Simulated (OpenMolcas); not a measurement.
# Ni³⁺ among point charges: CASSCF and CASPT2 levels and susceptibility, part 2 of 2

How does a field of 5 point charges split the states of Ni³⁺, and what χT follows?

OpenMolcas 26.06; ANO-RCC-VTZP, DKH2, active space 7 electrons in 5 orbitals (3d), orbitals: per spin and parity. Surroundings: 5 point charges of -1.5 e arranged as a square pyramid (C4v), 1.75 Å from the ion, with the axial distance 2.030 Å. Earlier steps stand in the parts before.

## (6) CASPT2: IPEA 0.25, imaginary shift 0.1 (closed shells correlated: 3s 3p)

a.inp

```
>>> COPY JOB001 $Project.JobIph
&CASPT2
Multistate=10 1 2 3 4 5 6 7 8 9 10
NoMult
Frozen=5
IPEA=0.25
Imaginary=0.1
MaxIter=60
WThr=0.0 0.3 0.05
PrWF=0.5
NoMix
>>> COPY JOB002 $Project.JobIph
&CASPT2
Multistate=40 1 2 3 4 5 6 7 8 9 10 11 12 13 14 15 16 17 18 19 20 21 22
23 24 25 26 27 28 29 30 31 32 33 34 35 36 37 38 39 40
NoMult
Frozen=5
IPEA=0.25
Imaginary=0.1
MaxIter=60
WThr=0.0 0.3 0.05
PrWF=0.5
NoMix
```

Started as:

```bash
> OMP_NUM_THREADS=1 MOLCAS_MEM=1689 MOLCAS_PROJECT=a pymolcas a.inp > a.log
```

Log:

```text
Orbital specifications:
      -----------------------

      Symmetry species                           1
                                                 a
      Frozen orbitals                            5
      Inactive orbitals                          4
      Active orbitals                            5
      Secondary orbitals                        45
      Deleted orbitals                           0
      Number of basis functions                 59
Type of calculation                        SS-CASPT2
      Fock operator                              state-specific
      IPEA shift                                 0.25
      Real shift                                 0.00
      Imaginary shift                            0.10
      The input orbitals will be transformed to quasi-canonical
Reference energy:       -1523.6576261356
      E2 (Non-variational):      -0.5335611405
      Shift correction:          -0.0000756747
      E2 (Variational):          -0.5336368152
      Total energy:           -1524.1912629507
      Residual norm:              0.0000002617
      Reference weight:           0.95053
      Contributions to the CASPT2 correlation energy
      Active & Virtual Only:         -0.1880248549
      One Inactive Excited:          -0.2546343354
      Two Inactive Excited:          -0.0909019503
Reference energy:       -1523.6530089707
      E2 (Non-variational):      -0.5340282974
      Shift correction:          -0.0000756410
      E2 (Variational):          -0.5341039383
      Total energy:           -1524.1871129090
      Residual norm:              0.0000002344
      Reference weight:           0.95037
      Contributions to the CASPT2 correlation energy
      Active & Virtual Only:         -0.1883218452
      One Inactive Excited:          -0.2548396287
      Two Inactive Excited:          -0.0908668235
::    CASPT2 Root  1     Total energy:  -1524.19126295
::    CASPT2 Root  2     Total energy:  -1524.18711291
::    CASPT2 Root  3     Total energy:  -1524.18711291
::    CASPT2 Root  4     Total energy:  -1524.17813214
::    CASPT2 Root  5     Total energy:  -1524.17051503
::    CASPT2 Root  6     Total energy:  -1524.17051503
::    CASPT2 Root  7     Total energy:  -1524.16223031
::    CASPT2 Root  8     Total energy:  -1524.10689948
::    CASPT2 Root  9     Total energy:  -1524.10689948
::    CASPT2 Root 10     Total energy:  -1524.06269587
Orbital specifications:
      -----------------------

      Symmetry species                           1
                                                 a
      Frozen orbitals                            5
      Inactive orbitals                          4
      Active orbitals                            5
      Secondary orbitals                        45
      Deleted orbitals                           0
      Number of basis functions                 59
Type of calculation                        SS-CASPT2
      Fock operator                              state-specific
      IPEA shift                                 0.25
      Real shift                                 0.00
      Imaginary shift                            0.10
      The input orbitals will be transformed to quasi-canonical
Reference energy:       -1523.5594436955
      E2 (Non-variational):      -0.5425091287
      Shift correction:          -0.0000820381
      E2 (Variational):          -0.5425911668
      Total energy:           -1524.1020348623
      Residual norm:              0.0000002567
      Reference weight:           0.94954
      Contributions to the CASPT2 correlation energy
      Active & Virtual Only:         -0.1927104378
      One Inactive Excited:          -0.2575248081
      Two Inactive Excited:          -0.0922738828
Reference energy:       -1523.5551500379
      E2 (Non-variational):      -0.5450950893
      Shift correction:          -0.0000738335
      E2 (Variational):          -0.5451689228
      Total energy:           -1524.1003189607
      Residual norm:              0.0000005232
      Reference weight:           0.94905
      Contributions to the CASPT2 correlation energy
      Active & Virtual Only:         -0.1933826643
      One Inactive Excited:          -0.2598919986
      Two Inactive Excited:          -0.0918204263
::    CASPT2 Root  1     Total energy:  -1524.10203486
::    CASPT2 Root  2     Total energy:  -1524.10031896
::    CASPT2 Root  3     Total energy:  -1524.09786232
::    CASPT2 Root  4     Total energy:  -1524.09786232
::    CASPT2 Root  5     Total energy:  -1524.09518882
::    CASPT2 Root  6     Total energy:  -1524.09059983
::    CASPT2 Root  7     Total energy:  -1524.09059983
::    CASPT2 Root  8     Total energy:  -1524.09016163
::    CASPT2 Root  9     Total energy:  -1524.08919131
::    CASPT2 Root 10     Total energy:  -1524.08306885
::    CASPT2 Root 11     Total energy:  -1524.08306885
::    CASPT2 Root 12     Total energy:  -1524.07967832
::    CASPT2 Root 13     Total energy:  -1524.07685078
::    CASPT2 Root 14     Total energy:  -1524.07685078
::    CASPT2 Root 15     Total energy:  -1524.06995013
::    CASPT2 Root 16     Total energy:  -1524.06203611
::    CASPT2 Root 17     Total energy:  -1524.05716465
::    CASPT2 Root 18     Total energy:  -1524.05716465
::    CASPT2 Root 19     Total energy:  -1524.05587818
::    CASPT2 Root 20     Total energy:  -1524.05975659
::    CASPT2 Root 21     Total energy:  -1524.04588029
::    CASPT2 Root 22     Total energy:  -1524.04281765
::    CASPT2 Root 23     Total energy:  -1524.04281765
::    CASPT2 Root 24     Total energy:  -1524.05290170
::    CASPT2 Root 25     Total energy:  -1524.05319478
::    CASPT2 Root 26     Total energy:  -1524.04207409
::    CASPT2 Root 27     Total energy:  -1524.04886114
::    CASPT2 Root 28     Total energy:  -1524.04886114
::    CASPT2 Root 29     Total energy:  -1523.98721383
::    CASPT2 Root 30     Total energy:  -1523.98721383
```

This run: 13 s of run time, 1 thread, shared host.

SS-CASPT2: lowest energy less the reference's lowest, -0.5336 hartree; reference weights 0.943 to 0.951.

Spin-free states:

| state | degeneracy | E (cm-1) | free-ion L (%) |
| --- | --- | --- | --- |
| quartet | 1 | 0 | F (97) |
| quartet | 2 | 911 | F (98) |
| quartet | 1 | 2882 | F (100) |
| quartet | 2 | 4554 | F (99) |
| quartet | 1 | 6372 | F (100) |
| quartet | 2 | 18516 | P (97) |
| doublet | 1 | 19583 | G (78) |
| doublet | 1 | 19960 | G (88) |
| doublet | 2 | 20499 | G (83) |
| doublet | 1 | 21086 | G (93) |
| doublet | 2 | 22093 | G (74) |
| doublet | 1 | 22189 | G (97) |
| doublet | 1 | 22402 | G (96) |
| doublet | 2 | 23746 | H (61) |
| doublet | 1 | 24490 | P (58) |
| doublet | 2 | 25111 | P (49) |
| doublet | 1 | 26625 | H (57) |
| quartet | 1 | 28217 | P (97) |
| doublet | 1 | 28362 | H (83) |
| doublet | 1 | 28862 | D (90) |
| doublet | 2 | 29431 | H (93) |
| doublet | 1 | 29714 | H (92) |
| doublet | 1 | 30302 | D (91) |
| doublet | 1 | 30367 | D (90) |

With spin-orbit coupling:

```json
{"E (cm-1)": "0", "Degeneracy": "2", "2S+1": "4", "g": "1.78 6.31 6.31"}
{"E (cm-1)": "240", "Degeneracy": "2", "2S+1": "4", "g": "0.67 0.67 5.24"}
{"E (cm-1)": "1150", "Degeneracy": "2", "2S+1": "4", "g": "0.11 0.11 7.07"}
{"E (cm-1)": "1670", "Degeneracy": "2", "2S+1": "4", "g": "1.58 4.53 4.53"}
{"E (cm-1)": "1760", "Degeneracy": "2", "2S+1": "4", "g": "0.46 0.46 3.48"}
{"E (cm-1)": "2230", "Degeneracy": "2", "2S+1": "4", "g": "2.63 2.63 2.89"}
{"E (cm-1)": "3470", "Degeneracy": "2", "2S+1": "4", "g": "0.40 0.40 7.01"}
{"E (cm-1)": "3760", "Degeneracy": "2", "2S+1": "4", "g": "2.48 2.72 2.72"}
{"E (cm-1)": "4320", "Degeneracy": "2", "2S+1": "4", "g": "0.09 0.09 10.18"}
{"E (cm-1)": "4920", "Degeneracy": "2", "2S+1": "4", "g": "0.11 0.11 6.94"}
{"E (cm-1)": "5440", "Degeneracy": "2", "2S+1": "4", "g": "2.86 3.31 3.31"}
{"E (cm-1)": "6140", "Degeneracy": "2", "2S+1": "4", "g": "0.90 1.96 1.96"}
{"E (cm-1)": "7310", "Degeneracy": "2", "2S+1": "4", "g": "0.02 0.02 4.47"}
{"E (cm-1)": "7430", "Degeneracy": "2", "2S+1": "4", "g": "1.41 2.61 2.61"}
{"E (cm-1)": "18830", "Degeneracy": "2", "2S+1": "4", "g": "0.12 0.12 7.95"}
{"E (cm-1)": "18970", "Degeneracy": "2", "2S+1": "4", "g": "0.13 0.13 3.95"}
{"E (cm-1)": "19150", "Degeneracy": "2", "2S+1": "4", "g": "0.28 1.66 1.66"}
{"E (cm-1)": "19440", "Degeneracy": "2", "2S+1": "4", "g": "1.77 1.77 3.69"}
{"E (cm-1)": "19900", "Degeneracy": "2", "2S+1": "2", "g": "2.97 3.65 3.65"}
{"E (cm-1)": "20370", "Degeneracy": "2", "2S+1": "2", "g": "0.52 3.28 3.28"}
{"E (cm-1)": "20810", "Degeneracy": "2", "2S+1": "2", "g": "1.61 3.46 3.46"}
{"E (cm-1)": "21640", "Degeneracy": "2", "2S+1": "2", "g": "0.68 0.68 5.41"}
{"E (cm-1)": "22040", "Degeneracy": "2", "2S+1": "2", "g": "0.70 1.63 1.63"}
{"E (cm-1)": "22440", "Degeneracy": "2", "2S+1": "2", "g": "1.42 3.56 3.56"}
```

Powder χT (cm³ K/mol): 2.62 at 2 K, 2.66 at 5 K, 2.72 at 10 K, 2.85 at 20 K, 3.23 at 50 K, 3.76 at 100 K, 4.06 at 150 K, 4.23 at 200 K, 4.33 at 250 K, 4.40 at 300 K.

## (7) The methods side by side

A. CASSCF
B. SS-CASPT2, IPEA 0.25, imaginary shift 0.1 (closed shells correlated: 3s 3p)

| method | ground state | first state of that spin (cm-1) | first gap with spin-orbit (cm-1) | χT at 300 K |
| --- | --- | --- | --- | --- |
| A | quartet | quartet 1013 | 238.9 | 4.35 |
| B | quartet | quartet 910.8 | 243.4 | 4.40 |

## (8) Results

The summary covers parts 1 to 2.

| quantity | value |
| --- | --- |
| method | SS-CASPT2, IPEA 0.25, imaginary shift 0.1 (closed shells correlated: 3s 3p) |
| spin-free ground state | quartet, 1-fold in its orbital part |
| first state of the same spin within the active space | quartet at 911 cm⁻¹ |
| lowest level | 2-fold, g = 1.78, 6.31, 6.31 |
| next level | 243.4 cm⁻¹ |
| χT at 300 K | 4.40 cm³ K/mol |
| effective moment at 300 K | 5.93 μB |

Cost by method:

| method | time of its own steps | time with the reference |
| --- | --- | --- |
| A. CASSCF | 12 s | 12 s |
| B. SS-CASPT2, IPEA 0.25, imaginary shift 0.1, +3s 3p | 13 s | 25 s |

Times are of one thread on a shared host.

The spin-free ground state (quartet) comes to 97 % from free-ion F terms and keeps the highest spin of the shell. χT at 300 K is 4.40, against 1.88 cm³ K/mol for the spin alone, so orbital moment adds to it. An active space of the d shell alone favours high spin; real ions in strong fields can be low spin. The field of point charges can differ much from that of real complexes. With metal d orbitals alone active, the gaps between spin states are rough; where two lie within a few thousand cm-1, their order is open. This is an electrostatic model: the charges have no orbitals.

Time and hardware: of two timed runs behind this, the shorter needed 12 s of wall time and the longer 13 s, on one thread (processor not recorded).
